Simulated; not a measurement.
# GaGeC (doublet): one geometry, many settings

Aim: run GaGeC (doublet) at one geometry under a spread of methods and options, and see what each costs and gives.

Computed with an electronic-structure code, Gaussian basis. Level: the settings change from run to run.

40 further runs of the same task are left out: 2 for a known fault of the program, 26 that didn't finish, 12 set aside as unsound or not needed.

### 1 What is computed

The geometry is a PBE0/def2-TZVP stationary point (not a proven minimum). No spin-orbit coupling is included. The filled d shell of Ga, Ge may be among the frozen orbitals whatever the setting's name suggests; the logs give the count.

3 atoms, charge 0, spin multiplicity 2.

Atoms are counted from 1 here; the program's logs count them from 0.

Bond lengths: Ga1–C2 1.843 Å, C2–Ge3 1.780 Å. Angles: Ga1–C2–Ge3 114.4°.

### 2 HF/6-31G

File in.yaml:

```yaml
crystal:
  periodic: [false, false, false]
  atoms:
    - {symbol: Ga, position_ang: [0.000000, 0.075565, -1.553992]}
    - {symbol: C, position_ang: [0.000000, -0.904934, 0.006112]}
    - {symbol: Ge, position_ang: [0.000000, 0.077096, 1.490577]}
basis:
  gaussian: {orbitals: 6-31G}
magnetization: {spin_polarized: true, initial_magnetization: 1}
hamiltonian: {xc: hf}
output: {orbitals: {seedname: orbitals}}
```

Run with:

```sh
> dft run in.yaml --threads 1 --pin off --events-out ev --progress --plain --max-ram 2393MiB
```

Log:

```text
Functional definition: HF
  name "HF"
  cite "Fock, Z. Phys. 61, 126 (1930) doi:10.1007/BF01340294"
  parent pbe
  exchange = exact_x
  correlation = 0
634 factors; integrals over basis functions are off by at most 4.3e-4 eV
mean field evaluation 1: about -109812.9325 eV, gradient 2.3e1 eV
mean field evaluation 2: about -109812.9708 eV, gradient 2.3e1 eV
mean field evaluation 4: about -109816.3928 eV, gradient 2.4e0 eV
mean field evaluation 8: about -109816.5439 eV, gradient 5.3e-1 eV
mean field evaluation 16: about -109816.7045 eV, gradient 5.1e-1 eV
mean field evaluation 32: about -109816.7172 eV, gradient 7.8e-6 eV
mean field evaluation 64: about -109816.5225 eV, gradient 5.8e-1 eV
mean field evaluation 96: about -109816.5874 eV, gradient 6.6e-1 eV
mean field evaluation 128: about -109816.4354 eV, gradient 5.4e-1 eV
mean field evaluation 160: about -109816.5699 eV, gradient 5.1e-1 eV
mean field evaluation 192: about -109816.7046 eV, gradient 3.0e-1 eV
mean field evaluation 224: about -109816.2781 eV, gradient 2.4e0 eV
mean field evaluation 256: about -109812.1538 eV, gradient 1.4e1 eV
mean field evaluation 288: about -109816.6938 eV, gradient 1.7e-1 eV
mean field evaluation 320: about -109816.4432 eV, gradient 1.2e0 eV
mean field -109816.71721528 eV, -4035.6899212173 hartree, gradient 7.7e-6 eV, S^2 1.239681; 2 other end points of the search recorded, 0 dependent functions left out
reference -109816.71721528 eV, -4035.6899212173 hartree; 35, 34 occupied and 32, 33 virtual orbitals, 634 factors
Total energy: -109816.71721528 eV, -4035.6899212173 hartree
```

Wall time 20 s (1 thread of AMD EPYC, shared host).

From the report: ⟨S²⟩ of the determinant 1.240 (pure doublet: 0.75).

### 3 HF/cc-pVDZ

in.yaml: that of step 2 with these lines changed.

```diff
@@ -7,3 +7,3 @@
 basis:
-  gaussian: {orbitals: 6-31G}
+  gaussian: {orbitals: cc-pVDZ, fitting: {mean_field: def2-universal-jkfit}}
 magnetization: {spin_polarized: true, initial_magnetization: 1}
```

The command is unchanged.

Log, shortened:

```text
Functional definition: HF
  name "HF"
  cite "Fock, Z. Phys. 61, 126 (1930) doi:10.1007/BF01340294"
  parent pbe
[...]
607 factors; integrals over basis functions are off by at most 4.8e-2 eV
[...]
mean field -109833.51625262 eV, -4036.3072744527 hartree, gradient 1.0e-5 eV, S^2 1.082089; 4 other end points of the search recorded, 0 dependent functions left out
reference -109833.51625262 eV, -4036.3072744527 hartree; 35, 34 occupied and 33, 34 virtual orbitals, 607 factors
Total energy: -109833.51625262 eV, -4036.3072744527 hartree
```

Wall time 29 s (1 thread of AMD EPYC, shared host).

From the report: ⟨S²⟩ of the determinant 1.082 (pure doublet: 0.75).

### 4 MRCISD+Q(relaxed)(3,5)/STO-3G

File in.yaml:

```yaml
crystal:
  periodic: [false, false, false]
  atoms:
    - {symbol: Ga, position_ang: [0.000000, 0.075565, -1.553992]}
    - {symbol: C, position_ang: [0.000000, -0.904934, 0.006112]}
    - {symbol: Ge, position_ang: [0.000000, 0.077096, 1.490577]}
basis:
  gaussian: {orbitals: STO-3G}
magnetization: {spin_polarized: false, initial_magnetization: 1}
hamiltonian: {pseudopotentials: {relativity: none}}
correlation: {method: fic_mrcisd_q_relaxed, electrons: outside_noble_gas, active_space: {window: {electrons: 3, orbitals: 5}}}
accuracy: high
```

Same command.

Log, shortened:

```text
Functional definition: HF
  name "HF"
  cite "Fock, Z. Phys. 61, 126 (1930) doi:10.1007/BF01340294"
  parent pbe
[...]
575 factors; integrals over basis functions are off by at most 7.3e-9 eV
[...]
mean field -108574.41577525 eV, -3990.0361853581 hartree, gradient 2.1e-8 eV, S^2 0.750000; 15 other end points of the search recorded, 0 dependent functions left out
reference -108574.41577525 eV, -3990.0361853581 hartree; 35, 34 occupied and 6, 7 virtual orbitals, 575 factors
state -108575.37031932 eV, -3990.0712642056 hartree
contracted CI cycle   1: correlation -0.00000000 eV, -0.0000000000 hartree, residual 1.19e1 eV
contracted CI cycle   2: correlation -3.41974655 eV, -0.1256733679 hartree, residual 3.18e0 eV
contracted CI cycle   3: correlation -3.73620803 eV, -0.1373031127 hartree, residual 1.39e0 eV
[...]
contracted CI cycle  10: correlation -3.81708764 eV, -0.1402753833 hartree, residual 3.36e-3 eV
contracted CI cycle  11: correlation -3.81708797 eV, -0.1402753956 hartree, residual 1.59e-3 eV
contracted CI cycle  12: correlation -3.81708806 eV, -0.1402753989 hartree, residual 6.64e-4 eV
contracted CI cycle  13: correlation -3.81708808 eV, -0.1402753995 hartree, residual 2.40e-4 eV
contracted CI cycle  14: correlation -3.81708808 eV, -0.1402753995 hartree, residual 8.78e-5 eV
contracted CI cycle  15: correlation -3.81708808 eV, -0.1402753996 hartree, residual 3.54e-5 eV
contracted CI cycle  16: correlation -3.81708808 eV, -0.1402753996 hartree, residual 1.40e-5 eV
contracted CI cycle  17: correlation -3.81708808 eV, -0.1402753996 hartree, residual 5.38e-6 eV
contracted CI cycle  18: correlation -3.81708808 eV, -0.1402753996 hartree, residual 2.42e-6 eV
state -108575.37031932 eV, -3990.0712642056 hartree; corrected -108579.67629348 eV, -3990.2295058373 hartree
Total energy: -108579.67629348 eV, -3990.2295058373 hartree
```

Run time: 31 s. Hardware: 1 thread of AMD EPYC, shared host.

From the report: 28 determinants; active occupations 1.87, 1.00, 0.12, 0.01, 0.00.

### 5 MP2 on ROHF/cc-pVDZ

File in.yaml:

```yaml
crystal:
  periodic: [false, false, false]
  atoms:
    - {symbol: Ga, position_ang: [0.000000, 0.075565, -1.553992]}
    - {symbol: C, position_ang: [0.000000, -0.904934, 0.006112]}
    - {symbol: Ge, position_ang: [0.000000, 0.077096, 1.490577]}
basis:
  gaussian: {orbitals: cc-pVDZ}
magnetization: {spin_polarized: false, initial_magnetization: 1}
correlation: {method: mp2, electrons: outside_noble_gas}
```

The command is unchanged.

Log, shortened:

```text
Functional definition: HF
  name "HF"
  cite "Fock, Z. Phys. 61, 126 (1930) doi:10.1007/BF01340294"
  parent pbe
[...]
783 factors; integrals over basis functions are off by at most 6.3e-4 eV
[...]
mean field -109833.27325467 eV, -4036.2983444425 hartree, gradient 6.2e-6 eV, S^2 0.750000; 10 other end points of the search recorded, 0 dependent functions left out
[...]
29 core orbitals not correlated: weight in the atoms' cores, before any rotation towards them, 0.993 or more for the frozen orbitals, at most 0.006 for the correlated occupied ones
reference -109833.27325467 eV, -4036.2983444425 hartree; 6, 5 occupied and 33, 34 virtual orbitals, 783 factors
second order -6.99545169 eV of doubles, -0.07385220 eV of singles
Total energy: -109840.34255856 eV, -4036.5581365689 hartree
```

Wall time 48 s (1 thread of AMD EPYC, shared host); peak memory 0.27 GiB.

### 6 HF/cc-pVDZ

in.yaml: that of step 5 with these lines changed.

```diff
@@ -8,3 +8,5 @@
   gaussian: {orbitals: cc-pVDZ}
-magnetization: {spin_polarized: false, initial_magnetization: 1}
-correlation: {method: mp2, electrons: outside_noble_gas}
+magnetization: {spin_polarized: true, initial_magnetization: 1}
+hamiltonian: {xc: hf, pseudopotentials: {relativity: scalar}}
+scf: {lower_state_search: full}
+output: {orbitals: {seedname: orbitals}}
```

The command is unchanged.

Log, shortened:

```text
Functional definition: HF
  name "HF"
  cite "Fock, Z. Phys. 61, 126 (1930) doi:10.1007/BF01340294"
  parent pbe
[...]
785 factors; integrals over basis functions are off by at most 6.3e-4 eV
[...]
mean field -110708.88845556 eV, -4068.4766095620 hartree, gradient 6.1e-6 eV, S^2 1.098916; 10 other end points of the search recorded, 0 dependent functions left out
reference -110708.88845556 eV, -4068.4766095620 hartree; 35, 34 occupied and 33, 34 virtual orbitals, 785 factors
Total energy: -110708.88845556 eV, -4068.4766095620 hartree
Relativity: scalar
```

It took 47 s on 1 thread of AMD EPYC, shared host.

From the report: ⟨S²⟩ of the determinant 1.099 (pure doublet: 0.75).

### 7 CCSD(T) on ROHF/cc-pVDZ

File in.yaml:

```yaml
crystal:
  periodic: [false, false, false]
  atoms:
    - {symbol: Ga, position_ang: [0.000000, 0.075565, -1.553992]}
    - {symbol: C, position_ang: [0.000000, -0.904934, 0.006112]}
    - {symbol: Ge, position_ang: [0.000000, 0.077096, 1.490577]}
basis:
  gaussian: {orbitals: cc-pVDZ}
magnetization: {spin_polarized: false, initial_magnetization: 1}
correlation: {method: ccsd_t, electrons: valence}
scf: {lower_state_search: light}
```

The command is unchanged.

Log, shortened:

```text
Functional definition: HF
  name "HF"
  cite "Fock, Z. Phys. 61, 126 (1930) doi:10.1007/BF01340294"
  parent pbe
[...]
783 factors; integrals over basis functions are off by at most 6.3e-4 eV
[...]
mean field -109833.27325467 eV, -4036.2983444425 hartree, gradient 6.2e-6 eV, S^2 0.750000; 10 other end points of the search recorded, 0 dependent functions left out
[...]
determinant -109833.27325467 eV, -4036.2983444425 hartree, with singles and doubles -109841.67007028 eV, -4036.6069217248 hartree
determinant -109833.08839919 eV, -4036.2915511292 hartree, with singles and doubles -109841.01419148 eV, -4036.5828186235 hartree
19 core orbitals not correlated: weight in the atoms' cores, before any rotation towards them, 1.000 or more for the frozen orbitals, at most 0.000 for the correlated occupied ones
reference -109833.27325467 eV, -4036.2983444425 hartree; 16, 15 occupied and 33, 34 virtual orbitals, 783 factors
second order -8.03627653 eV of doubles, -0.07851536 eV of singles
cycle   1  -8.39408858 eV  change    2.7e-3 eV  update   9.0e-3
[...]
cycle  10  -8.40842965 eV  change   -3.4e-5 eV  update   1.6e-5
perturbative correction -0.61674396 eV, -0.0226649224 hartree
Total energy: -109842.29842827 eV, -4036.6300134550 hartree
```

Run time: 1.9 min. Hardware: 1 thread of AMD EPYC, shared host; peak memory 0.28 GiB.

From the report: correlation -9.0252 eV; T1 0.032; largest double amplitude 0.08.

### 8 HF/STO-3G

in.yaml: that of step 7 with these lines changed.

```diff
@@ -7,5 +7,5 @@
 basis:
-  gaussian: {orbitals: cc-pVDZ}
+  gaussian: {orbitals: STO-3G}
 magnetization: {spin_polarized: false, initial_magnetization: 1}
-correlation: {method: ccsd_t, electrons: valence}
-scf: {lower_state_search: light}
+hamiltonian: {xc: hf}
+output: {orbitals: {seedname: orbitals}}
```

The command is unchanged.

Log, shortened:

```text
Functional definition: HF
  name "HF"
  cite "Fock, Z. Phys. 61, 126 (1930) doi:10.1007/BF01340294"
  parent pbe
[...]
421 factors; integrals over basis functions are off by at most 5.0e-5 eV
[...]
mean field -108574.41567206 eV, -3990.0361815661 hartree, gradient 6.1e-6 eV, S^2 0.750000; 4 other end points of the search recorded, 0 dependent functions left out
reference -108574.41567206 eV, -3990.0361815661 hartree; 35, 34 occupied and 6, 7 virtual orbitals, 421 factors
Total energy: -108574.41567206 eV, -3990.0361815661 hartree
```

Wall time 8.5 s (1 thread of AMD EPYC, shared host).

### 9 CCSD on ROHF/cc-pVDZ

in.yaml: that of step 8 with these lines changed.

```diff
@@ -7,5 +7,5 @@
 basis:
-  gaussian: {orbitals: STO-3G}
+  gaussian: {orbitals: cc-pVDZ}
 magnetization: {spin_polarized: false, initial_magnetization: 1}
-hamiltonian: {xc: hf}
-output: {orbitals: {seedname: orbitals}}
+correlation: {method: ccsd, electrons: outside_noble_gas}
+scf: {lower_state_search: off}
```

Launched as before.

Log, shortened:

```text
Functional definition: HF
  name "HF"
  cite "Fock, Z. Phys. 61, 126 (1930) doi:10.1007/BF01340294"
  parent pbe
[...]
783 factors; integrals over basis functions are off by at most 6.3e-4 eV
[...]
mean field -109833.27325467 eV, -4036.2983444425 hartree, gradient 6.2e-6 eV, S^2 0.750000; 0 other end points of the search recorded, 0 dependent functions left out
29 core orbitals not correlated: weight in the atoms' cores, before any rotation towards them, 0.993 or more for the frozen orbitals, at most 0.006 for the correlated occupied ones
reference -109833.27325467 eV, -4036.2983444425 hartree; 6, 5 occupied and 33, 34 virtual orbitals, 783 factors
second order -6.99545169 eV of doubles, -0.07385220 eV of singles
cycle   1  -6.88034599 eV  change    1.9e-1 eV  update   1.2e-1
[...]
cycle  17  -7.38909889 eV  change   -1.1e-6 eV  update   4.3e-6
Total energy: -109840.66235356 eV, -4036.5698888182 hartree
Checks for a lower state left out: stability, starts, cluster_reference, orbital_swaps, neighbouring_geometries, increment
```

Run time: 4.4 s. Hardware: 1 thread of AMD EPYC, shared host.

From the report: correlation -7.3891 eV; T1 0.052; largest double amplitude 0.08.

### 10 The runs in one table

| level | correlated | functions | energy (eV) | time |
| --- | --- | --- | --- | --- |
| HF/6-31G |  | 67 | -109816.7172 | 20 s |
| HF/cc-pVDZ |  | 68 | -109833.5163 | 29 s |
| MRCISD+Q(relaxed)(3,5)/STO-3G | outside noble gas | 41 | -108579.6763 | 31 s |
| MP2 on ROHF/cc-pVDZ | outside noble gas | 68 | -109840.3426 | 48 s |
| HF/cc-pVDZ (relativity set) |  | 68 | -110708.8885 | 47 s |
| CCSD(T) on ROHF/cc-pVDZ | valence | 68 | -109842.2984 | 1.9 min |
| HF/STO-3G |  | 41 | -108574.4157 | 8.5 s |
| CCSD on ROHF/cc-pVDZ | outside noble gas | 68 | -109840.6624 | 4.4 s |

### 11 Results

```
quantity                             value
    runs                                 8
quickest       CCSD on ROHF/cc-pVDZ, 4.4 s
 slowest  CCSD(T) on ROHF/cc-pVDZ, 1.9 min
```

**Reading.** Total energies in different bases, with other cores or another treatment of relativity can't be set against each other. CCSD(T) on ROHF/cc-pVDZ took 25 times as long as CCSD on ROHF/cc-pVDZ; the jobs differ in more than the method.
